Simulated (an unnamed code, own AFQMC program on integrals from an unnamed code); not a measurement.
**SiGeH₃ (doublet): AFQMC on the coupled-cluster ladder at distance Si1–Ge2 = 1.969 Å, cc-pVDZ**

How near does AFQMC come to the top of the ladder for SiGeH₃ (doublet)?

Computed with the unnamed code, Gaussian basis, and an in-house AFQMC program on its integrals; all values are calculated. Level: cc-pVDZ, frozen cores.

The runs, in order: PBE (unrestricted); r2SCAN (unrestricted); PBE0 (unrestricted); B3LYP (unrestricted); wB97M-V (unrestricted); B2PLYP (unrestricted); CCSD(T) on UHF; Phaseless AFQMC, CISD trial on UHF; CCSD(T) on ROHF; Phaseless AFQMC, CISD trial on ROHF.

3 further runs of the same task are left out: 3 that didn't finish.

## 1. The system

The geometry derives from a PBE0/def2-TZVP stationary point (not a proven minimum). One bond is set to the value named and the two fragments are kept rigid. No spin-orbit coupling is included. The filled d shell of Ge may be among the frozen orbitals whatever the setting's name suggests; the logs give the count.

5 atoms, charge 0, spin multiplicity 2.

Atoms are counted from 1 here; the program's logs count them from 0.

Bond lengths: Si1–Ge2 1.969 Å, Ge2–H3 1.550 Å, Ge2–H4 1.543 Å, Ge2–H5 1.543 Å. Angles: Si1–Ge2–H3 102.9°, Si1–Ge2–H4 116.0°, Si1–Ge2–H5 116.0°, H3–Ge2–H4 106.8°, H3–Ge2–H5 106.8°, H4–Ge2–H5 107.6°.

## 2. PBE (unrestricted)

Input file in.yaml:

```yaml
crystal:
  periodic: [false, false, false]
  atoms:
    - {symbol: Si, position_ang: [0.005660, -0.000001, 1.452455]}
    - {symbol: Ge, position_ang: [0.001762, 0.000000, -0.516542]}
    - {symbol: H, position_ang: [-1.510208, -0.000015, -0.859184]}
    - {symbol: H, position_ang: [0.612744, 1.244920, -1.193188]}
    - {symbol: H, position_ang: [0.612770, -1.244907, -1.193189]}
basis:
  gaussian: {orbitals: cc-pVDZ}
magnetization: {spin_polarized: true, initial_magnetization: 1}
hamiltonian: {xc: {name: PBE}}
output: {orbitals: {seedname: orbitals}}
```

Run with:

```console
$ dft run in.yaml --threads 1 --pin off --events-out ev --progress --plain --max-ram 1382MiB
```

What it wrote:

```text
Functional definition: PBE
  name "PBE"
  cite "Perdew, Burke & Ernzerhof, Phys. Rev. Lett. 77, 3865 (1996) doi:10.1103/PhysRevLett.77.3865"
  parent pbe
  parameter kappa = 0.804
  parameter beta = 0.06672455060314922
  exchange = pbe_x(kappa = kappa, mu = beta*pi^2/3)
  correlation = pbe_c(beta = beta)
787 factors; their error is unknown
mean field evaluation 1: about -64425.8484 eV, gradient 8.9e0 eV
mean field evaluation 2: about -64426.1625 eV, gradient 6.8e0 eV
mean field evaluation 4: about -64426.6471 eV, gradient 4.3e-1 eV
mean field evaluation 8: about -64426.6370 eV, gradient 2.8e-2 eV
mean field evaluation 16: about -64426.6370 eV, gradient 2.9e-4 eV
mean field evaluation 32: about -64426.4626 eV, gradient 1.5e-1 eV
mean field -64426.63702626 eV, -2367.6352407719 hartree, gradient 6.5e-6 eV, S^2 0.755882; 6 other end points of the search recorded, 0 dependent functions left out
reference -64426.63705851 eV, -2367.6352419570 hartree; 25, 24 occupied and 35, 36 virtual orbitals, 787 factors
Total energy: -64426.63705851 eV, -2367.6352419570 hartree
```

It took 7.5 s on 1 thread of Arm Neoverse V1, shared host.

From the report: ⟨S²⟩ of the determinant 0.756 (pure doublet: 0.75).

## 3. r2SCAN (unrestricted)

Changes to in.yaml since step 2:

```diff
@@ -11,3 +11,2 @@
 magnetization: {spin_polarized: true, initial_magnetization: 1}
-hamiltonian: {xc: {name: PBE}}
-output: {orbitals: {seedname: orbitals}}
+hamiltonian: {xc: {name: r2SCAN}}
```

Launched as before.

What it wrote:

```text
Functional definition: r2SCAN
  name "r2SCAN"
  cite "Furness, Kaplan, Ning, Perdew & Sun, J. Phys. Chem. Lett. 11, 8208 (2020) doi:10.1021/acs.jpclett.0c02405"
  cite "Furness, Kaplan, Ning, Perdew & Sun, J. Phys. Chem. Lett. 11, 9248 (2020) doi:10.1021/acs.jpclett.0c03077"
  parent r2scan
  parameter k0 = 0.174
  parameter k1 = 0.065
  parameter a1 = 4.9479
  exchange = r2scan_x(k0 = k0, k1 = k1, a1 = a1)
  correlation = r2scan_c
787 factors; their error is unknown
mean field evaluation 1: about -64437.7952 eV, gradient 7.4e0 eV
mean field evaluation 2: about -64438.0959 eV, gradient 5.3e0 eV
mean field evaluation 4: about -64438.3646 eV, gradient 3.1e-1 eV
mean field evaluation 8: about -64438.3534 eV, gradient 5.3e-2 eV
mean field evaluation 16: about -64438.3591 eV, gradient 2.2e-3 eV
mean field evaluation 32: about -64438.1718 eV, gradient 1.6e-5 eV
mean field evaluation 64: about -64438.3407 eV, gradient 1.5e-1 eV
mean field -64438.35908200 eV, -2368.0660183750 hartree, gradient 9.7e-6 eV, S^2 0.854657; 7 other end points of the search recorded, 0 dependent functions left out
reference -64438.35909238 eV, -2368.0660187564 hartree; 25, 24 occupied and 35, 36 virtual orbitals, 787 factors
Total energy: -64438.35909238 eV, -2368.0660187564 hartree
```

It took 30 s on 1 thread of Arm Neoverse V1, shared host.

From the report: ⟨S²⟩ of the determinant 0.855 (pure doublet: 0.75).

## 4. PBE0 (unrestricted)

Changes to in.yaml since step 3:

```diff
@@ -11,2 +11,3 @@
 magnetization: {spin_polarized: true, initial_magnetization: 1}
-hamiltonian: {xc: {name: r2SCAN}}
+hamiltonian: {xc: {name: PBE0}}
+output: {orbitals: {seedname: orbitals}}
```

Launched as before.

What it wrote:

```text
Functional definition: PBE0
  name "PBE0"
  cite "Adamo & Barone, J. Chem. Phys. 110, 6158 (1999) doi:10.1063/1.478522"
  cite "Perdew, Burke & Ernzerhof, Phys. Rev. Lett. 77, 3865 (1996) doi:10.1103/PhysRevLett.77.3865"
  parent pbe
  parameter a = 0.25
  parameter kappa = 0.804
  parameter beta = 0.06672455060314922
  exchange = (1 - a)*pbe_x(kappa = kappa, mu = beta*pi^2/3) + a*exact_x
  correlation = pbe_c(beta = beta)
640 factors; integrals over basis functions are off by at most 9.1e-4 eV
mean field evaluation 1: about -64428.6088 eV, gradient 5.8e0 eV
mean field evaluation 2: about -64428.8662 eV, gradient 3.3e0 eV
mean field evaluation 4: about -64428.9589 eV, gradient 1.5e-1 eV
mean field evaluation 8: about -64428.9825 eV, gradient 2.7e-2 eV
mean field evaluation 16: about -64428.9830 eV, gradient 2.0e-3 eV
mean field evaluation 32: about -64428.9717 eV, gradient 7.9e-1 eV
mean field -64428.98303426 eV, -2367.7214549759 hartree, gradient 7.2e-6 eV, S^2 0.763397; 3 other end points of the search recorded, 0 dependent functions left out
reference -64428.98305845 eV, -2367.7214558648 hartree; 25, 24 occupied and 35, 36 virtual orbitals, 640 factors
Total energy: -64428.98305845 eV, -2367.7214558648 hartree
```

Run time: 6 s. Hardware: 1 thread of Arm Neoverse V1, shared host.

From the report: ⟨S²⟩ of the determinant 0.763 (pure doublet: 0.75).

## 5. B3LYP (unrestricted)

Changes to in.yaml since step 4:

```diff
@@ -11,3 +11,2 @@
 magnetization: {spin_polarized: true, initial_magnetization: 1}
-hamiltonian: {xc: {name: PBE0}}
-output: {orbitals: {seedname: orbitals}}
+hamiltonian: {xc: {name: B3LYP}}
```

The command is unchanged.

What it wrote:

```text
Functional definition: B3LYP
  name "B3LYP"
  cite "Stephens, Devlin, Chabalowski & Frisch, J. Phys. Chem. 98, 11623 (1994) doi:10.1021/j100096a001"
  cite "Becke, Phys. Rev. A 38, 3098 (1988) doi:10.1103/PhysRevA.38.3098"
  cite "Lee, Yang & Parr, Phys. Rev. B 37, 785 (1988) doi:10.1103/PhysRevB.37.785"
  cite "Vosko, Wilk & Nusair, Can. J. Phys. 58, 1200 (1980) doi:10.1139/p80-159"
  parameter a0 = 0.2
  parameter ax = 0.72
  parameter ac = 0.81
  exchange = (1 - a0 - ax)*slater_x + ax*b88_x + a0*exact_x
  correlation = (1 - ac)*vwn_rpa_c + ac*lyp_c
640 factors; integrals over basis functions are off by at most 9.1e-4 eV
mean field evaluation 1: about -64440.7974 eV, gradient 6.8e0 eV
mean field evaluation 2: about -64441.1191 eV, gradient 4.0e0 eV
mean field evaluation 4: about -64441.2654 eV, gradient 1.4e-1 eV
mean field evaluation 8: about -64441.2836 eV, gradient 1.7e-2 eV
mean field evaluation 16: about -64441.2836 eV, gradient 1.1e-3 eV
mean field evaluation 32: about -64440.9654 eV, gradient 3.2e0 eV
mean field evaluation 64: about -64441.2836 eV, gradient 4.5e-6 eV
mean field -64441.28364245 eV, -2368.1734939891 hartree, gradient 4.5e-6 eV, S^2 0.755630; 6 other end points of the search recorded, 0 dependent functions left out
reference -64441.28386380 eV, -2368.1735021238 hartree; 25, 24 occupied and 35, 36 virtual orbitals, 640 factors
Total energy: -64441.28386380 eV, -2368.1735021238 hartree
```

Run time: 9 s. Hardware: 1 thread of Arm Neoverse V1, shared host.

From the report: ⟨S²⟩ of the determinant 0.756 (pure doublet: 0.75).

## 6. wB97M-V (unrestricted)

Changes to in.yaml since step 5:

```diff
@@ -11,2 +11,3 @@
 magnetization: {spin_polarized: true, initial_magnetization: 1}
-hamiltonian: {xc: {name: B3LYP}}
+hamiltonian: {xc: {name: wB97M-V}}
+output: {orbitals: {seedname: orbitals}}
```

Launched as before.

What it wrote:

```text
Functional definition: wB97M-V
  name "wB97M-V"
  cite "Mardirossian & Head-Gordon, J. Chem. Phys. 144, 214110 (2016) doi:10.1063/1.4952647"
  cite "Becke, J. Chem. Phys. 107, 8554 (1997) doi:10.1063/1.475007"
  cite "Vydrov & Van Voorhis, J. Chem. Phys. 133, 244103 (2010) doi:10.1063/1.3521275"
  # Of w^i u^j: cxij and so on, Table III.
  parameter omega = 0.3/bohr
  parameter cx = 0.15
  parameter cx01 = 1.007
  parameter cx10 = 0.259
  parameter css00 = 0.443
  parameter css04 = -1.437
  parameter css10 = -4.535
  parameter css20 = -3.390
  parameter css43 = 4.278
  parameter cos00 = 1.000
  parameter cos10 = 1.358
  parameter cos20 = 2.924
  parameter cos21 = -8.812
  parameter cos60 = -1.390
  parameter cos61 = 9.142
  parameter b = 6.0
  parameter c = 0.01
  gx(w, u) = 1 - cx + cx01*u + cx10*w
  gss(w, u) = css00 + css04*u^4 + css10*w + css20*w^2 + css43*w^4*u^3
  gos(w, u) = cos00 + cos10*w + (cos20 + cos21*u)*w^2 + (cos60 + cos61*u)*w^6
  exchange = spin_sum(e_x_unif_sr(omega)*gx(b97_w, b97_u_x)) + cx*exact_x_sr(omega) + exact_x_lr(omega)
  correlation = spin_sum(e_c_pw_mod_same_spin*gss(b97_w, b97_u_same))
      + integral(e_c_pw_mod_opposite_spin*gos(b97_w_opposite, b97_u_opposite)) + vv10(b, c)
640 factors; integrals over basis functions are off by at most 9.1e-4 eV
203 factors; integrals over basis functions are off by at most 5.0e-6 eV
mean field evaluation 1: about -64435.1848 eV, gradient 4.6e0 eV
mean field evaluation 2: about -64435.4127 eV, gradient 1.2e0 eV
mean field evaluation 4: about -64435.4550 eV, gradient 4.1e-1 eV
mean field evaluation 8: about -64435.4589 eV, gradient 2.0e-2 eV
mean field evaluation 16: about -64435.4590 eV, gradient 1.3e-3 eV
mean field evaluation 32: about -64435.4590 eV, gradient 1.5e-5 eV
mean field -64435.45898478 eV, -2367.9594417679 hartree, gradient 4.3e-6 eV, S^2 0.752472; 3 other end points of the search recorded, 0 dependent functions left out
reference -64435.45902026 eV, -2367.9594430717 hartree; 25, 24 occupied and 35, 36 virtual orbitals, 640 factors
Total energy: -64435.45902026 eV, -2367.9594430717 hartree
```

Run time: 26 s. Hardware: 1 thread of Arm Neoverse V1, shared host; peak memory 0.27 GiB.

From the report: ⟨S²⟩ of the determinant 0.752 (pure doublet: 0.75).

## 7. B2PLYP (unrestricted)

Changes to in.yaml since step 6:

```diff
@@ -11,3 +11,3 @@
 magnetization: {spin_polarized: true, initial_magnetization: 1}
-hamiltonian: {xc: {name: wB97M-V}}
-output: {orbitals: {seedname: orbitals}}
+hamiltonian: {xc: {name: B2PLYP}}
+correlation: {electrons: outside_noble_gas}
```

Launched as before.

What it wrote:

```text
Functional definition: B2PLYP
  name "B2PLYP"
  cite "Grimme, J. Chem. Phys. 124, 034108 (2006) doi:10.1063/1.2148954"
  cite "Becke, Phys. Rev. A 38, 3098 (1988) doi:10.1103/PhysRevA.38.3098"
  cite "Lee, Yang & Parr, Phys. Rev. B 37, 785 (1988) doi:10.1103/PhysRevB.37.785"
  parameter a = 0.53
  parameter c = 0.27
  exchange = (1 - a)*b88_x + a*exact_x
  correlation = (1 - c)*lyp_c + c*(mp2_os + mp2_ss)
640 factors; integrals over basis functions are off by at most 9.1e-4 eV
mean field evaluation 1: about -64422.4618 eV, gradient 5.0e0 eV
mean field evaluation 2: about -64422.4652 eV, gradient 5.0e0 eV
mean field evaluation 4: about -64422.7852 eV, gradient 8.2e-1 eV
mean field evaluation 8: about -64422.7920 eV, gradient 3.9e-2 eV
mean field evaluation 16: about -64422.7936 eV, gradient 3.0e-3 eV
mean field evaluation 32: about -64422.6403 eV, gradient 2.1e0 eV
mean field -64422.79363454 eV, -2367.4939987313 hartree, gradient 4.7e-6 eV, S^2 0.781041; 4 other end points of the search recorded, 0 dependent functions left out
19 core orbitals not correlated: weight in the atoms' cores, before any rotation towards them, 0.998 or more for the frozen orbitals, at most 0.001 for the correlated occupied ones
reference -64422.79377510 eV, -2367.4940038969 hartree; 6, 5 occupied and 35, 36 virtual orbitals, 640 factors
second order -5.64337314 eV of doubles, -0.00000000 eV of singles
Total energy: -64424.31748585 eV, -2367.5499992340 hartree
```

It took 6.5 s on 1 thread of Arm Neoverse V1, shared host.

From the report: ⟨S²⟩ of the determinant 0.781 (pure doublet: 0.75).

## 8. CCSD(T) on UHF

Changes to in.yaml since step 7:

```diff
@@ -11,3 +11,2 @@
 magnetization: {spin_polarized: true, initial_magnetization: 1}
-hamiltonian: {xc: {name: B2PLYP}}
-correlation: {electrons: outside_noble_gas}
+correlation: {method: ccsd_t, electrons: outside_noble_gas, hamiltonian_folder: ham}
```

Launched as before.

What it wrote:

```text
Functional definition: HF
  name "HF"
  cite "Fock, Z. Phys. 61, 126 (1930) doi:10.1007/BF01340294"
  parent pbe
  exchange = exact_x
  correlation = 0
640 factors; integrals over basis functions are off by at most 9.1e-4 eV
mean field evaluation 1: about -64377.3913 eV, gradient 7.7e0 eV
mean field evaluation 2: about -64377.3993 eV, gradient 7.7e0 eV
mean field evaluation 4: about -64378.3091 eV, gradient 6.4e-1 eV
mean field evaluation 8: about -64378.3207 eV, gradient 8.9e-2 eV
mean field evaluation 16: about -64378.4007 eV, gradient 5.1e-6 eV
mean field evaluation 32: about -64378.3180 eV, gradient 7.3e-4 eV
mean field evaluation 64: about -64378.1486 eV, gradient 4.2e-1 eV
mean field evaluation 96: about -64378.1362 eV, gradient 7.0e-2 eV
mean field evaluation 128: about -64378.1362 eV, gradient 8.3e-4 eV
mean field evaluation 160: about -64378.2256 eV, gradient 9.3e-2 eV
mean field evaluation 192: about -64375.7012 eV, gradient 7.4e0 eV
mean field evaluation 224: about -64377.0670 eV, gradient 2.1e-2 eV
mean field evaluation 256: about -64376.5350 eV, gradient 2.8e0 eV
mean field evaluation 288: about -64378.1362 eV, gradient 3.0e-3 eV
mean field evaluation 320: about -64376.9879 eV, gradient 4.1e-1 eV
mean field evaluation 352: about -64375.7232 eV, gradient 4.0e-2 eV
mean field evaluation 384: about -64377.0597 eV, gradient 1.3e-3 eV
mean field evaluation 416: about -64376.0862 eV, gradient 4.0e-2 eV
mean field evaluation 448: about -64378.3182 eV, gradient 2.7e-2 eV
mean field evaluation 480: about -64376.7544 eV, gradient 4.1e0 eV
mean field evaluation 512: about -64375.7252 eV, gradient 2.1e-1 eV
mean field -64378.40065479 eV, -2365.8625868163 hartree, gradient 9.7e-6 eV, S^2 1.128001; 19 other end points of the search recorded, 0 dependent functions left out
determinant -64378.40065479 eV, -2365.8625868163 hartree, with singles and doubles -64383.84468297 eV, -2366.0626511618 hartree
determinant -64378.36114408 eV, -2365.8611348246 hartree, with singles and doubles -64383.84418120 eV, -2366.0626327220 hartree
determinant -64378.22562721 eV, -2365.8561546713 hartree, with singles and doubles -64383.65518385 eV, -2366.0556871975 hartree
determinant -64378.13622865 eV, -2365.8528693348 hartree, with singles and doubles -64383.71869227 eV, -2366.0580210891 hartree
determinant -64377.09172060 eV, -2365.8144843720 hartree, with singles and doubles -64382.48518026 eV, -2366.0126903588 hartree
determinant -64377.05967162 eV, -2365.8133065939 hartree, with singles and doubles -64382.46024773 eV, -2366.0117741053 hartree
determinant -64376.98048614 eV, -2365.8103965810 hartree, with singles and doubles -64382.42562556 eV, -2366.0105017639 hartree
determinant -64376.08617617 eV, -2365.7775312957 hartree, with singles and doubles -64381.66906517 eV, -2365.9826986822 hartree
determinant -64375.72322643 eV, -2365.7641931389 hartree, with singles and doubles -64381.30032772 eV, -2365.9691478310 hartree
determinant -64378.40065479 eV, -2365.8625868163 hartree, with singles and doubles -64383.88501705 eV, -2366.0641334120 hartree
determinant -64378.36114408 eV, -2365.8611348246 hartree, with singles and doubles -64383.88482924 eV, -2366.0641265099 hartree
determinant -64378.22562721 eV, -2365.8561546713 hartree, with singles and doubles -64383.70228618 eV, -2366.0574181761 hartree
determinant -64378.13622865 eV, -2365.8528693348 hartree, with singles and doubles -64383.71875486 eV, -2366.0580233890 hartree
determinant -64378.31797159 eV, -2365.8595482646 hartree, with singles and doubles -64383.89622700 eV, -2366.0645453701 hartree
19 core orbitals not correlated: weight in the atoms' cores, before any rotation towards them, 0.999 or more for the frozen orbitals, at most 0.000 for the correlated occupied ones
reference -64378.40065479 eV, -2365.8625868163 hartree; 6, 5 occupied and 35, 36 virtual orbitals, 640 factors
second order -4.21095599 eV of doubles, -0.00000000 eV of singles
cycle   1  -5.48436192 eV  change    3.4e-7 eV  update   4.5e-6
perturbative correction -0.15611002 eV, -0.0057369376 hartree
Total energy: -64384.04112674 eV, -2366.0698703371 hartree
```

Run time: 24 s. Hardware: 1 thread of Arm Neoverse V1, shared host.

From the report: ⟨S²⟩ of the determinant 1.128 (pure doublet: 0.75); correlation -5.6405 eV; T1 0.074; largest double amplitude 0.09.

This run also writes the integrals to the folder ham.

## 9. Phaseless AFQMC, CISD trial on UHF

It reads the integrals that the CCSD(T) run on this determinant wrote.

Run with:

```console
$ afqmc ham --method phaseless --trial cisd --walkers 60 --populations 1 --least-time 40 --time-step 0.005 --steps-per-block 50 --equilibration-blocks 28 --max-blocks 300 --target-error 0.0004 --factor-cut 1e-05 --start spin_pure --seed 3596 --release-times 0.24,0.51,0.99,1.62,2.4 --release-step 0.03 --release-every 4 --taylor-order 6
```

What it wrote:

```text
orbitals 41  electrons 6 5  factors 337 of 640
reference energy -2365.86258682 Eh
CCSD correlation -0.20154651 Eh in 17 cycles, weight of the determinant in the CISD state 0.7668
energy of the start -2366.040616 Eh
 block  time / (1/Eh)  mean weight  energy / Eh
     1     0.250  1.0001  -2366.047344
     2     0.500  0.9987  -2366.053276
     3     0.750  1.0006  -2366.056937
     4     1.000  0.9991  -2366.061344
     5     1.250  1.0022  -2366.063876
     6     1.500  1.0002  -2366.063915
     7     1.750  0.9998  -2366.066447
     8     2.000  0.9997  -2366.068823
     9     2.250  1.0007  -2366.065713
    10     2.500  1.0009  -2366.067724
    17     4.250  0.9999  -2366.074452
    25     6.250  0.9994  -2366.066559
    33     8.250  0.9996  -2366.071951
    41    10.250  1.0015  -2366.073838
    49    12.250  1.0000  -2366.063611
    57    14.250  1.0006  -2366.071273
    65    16.250  1.0010  -2366.068529
    73    18.250  1.0011  -2366.065819
    81    20.250  0.9995  -2366.075087
    89    22.250  0.9989  -2366.081393
    97    24.250  1.0017  -2366.076046
   105    26.250  1.0011  -2366.069718
   113    28.250  1.0006  -2366.069382
   121    30.250  1.0008  -2366.066628
   129    32.250  0.9987  -2366.069947
   137    34.250  1.0011  -2366.064124
   145    36.250  1.0012  -2366.060148
   153    38.250  1.0006  -2366.068108
   161    40.250  0.9999  -2366.071741
   169    42.250  0.9972  -2366.070658
   177    44.250  0.9987  -2366.074078
   185    46.250  1.0003  -2366.074381
   193    48.250  0.9994  -2366.071399
   201    50.250  0.9997  -2366.062977
   209    52.250  0.9994  -2366.078329
   217    54.250  0.9988  -2366.071559
   225    56.250  0.9984  -2366.073106
   233    58.250  0.9986  -2366.071203
   241    60.250  0.9991  -2366.065103
   249    62.250  1.0015  -2366.072968
   257    64.250  1.0024  -2366.072753
   265    66.250  0.9988  -2366.075720
   273    68.250  1.0025  -2366.071640
   281    70.250  0.9983  -2366.071254
   289    72.250  0.9987  -2366.066735
   297    74.250  1.0001  -2366.078273
   305    76.250  1.0006  -2366.070420
   313    78.250  0.9982  -2366.076538
   321    80.250  0.9991  -2366.072216
blocks merged  error / Eh  count
     1  0.000239  300
     2  0.000304  150
     4  0.000356  75
     8  0.000460  37
    16  0.000505  18
    32  0.000515  9
released: time / (1/Eh)  energy / Eh  error  mean overlap
  0.24  -2366.070687  0.000548  1.0008
  0.51  -2366.070069  0.000564  1.0178
  0.99  -2366.070934  0.000508  1.0173
  1.62  -2366.071130  0.000700  1.0220
  2.40  -2366.071911  0.000701  1.0078
energy -2366.070833 +/- 0.000505 Eh
```

Energy -64384.0673 ± 0.0137 eV. Caveats: constraint bias not in the error.

(Part 1 of 2 ends here.)
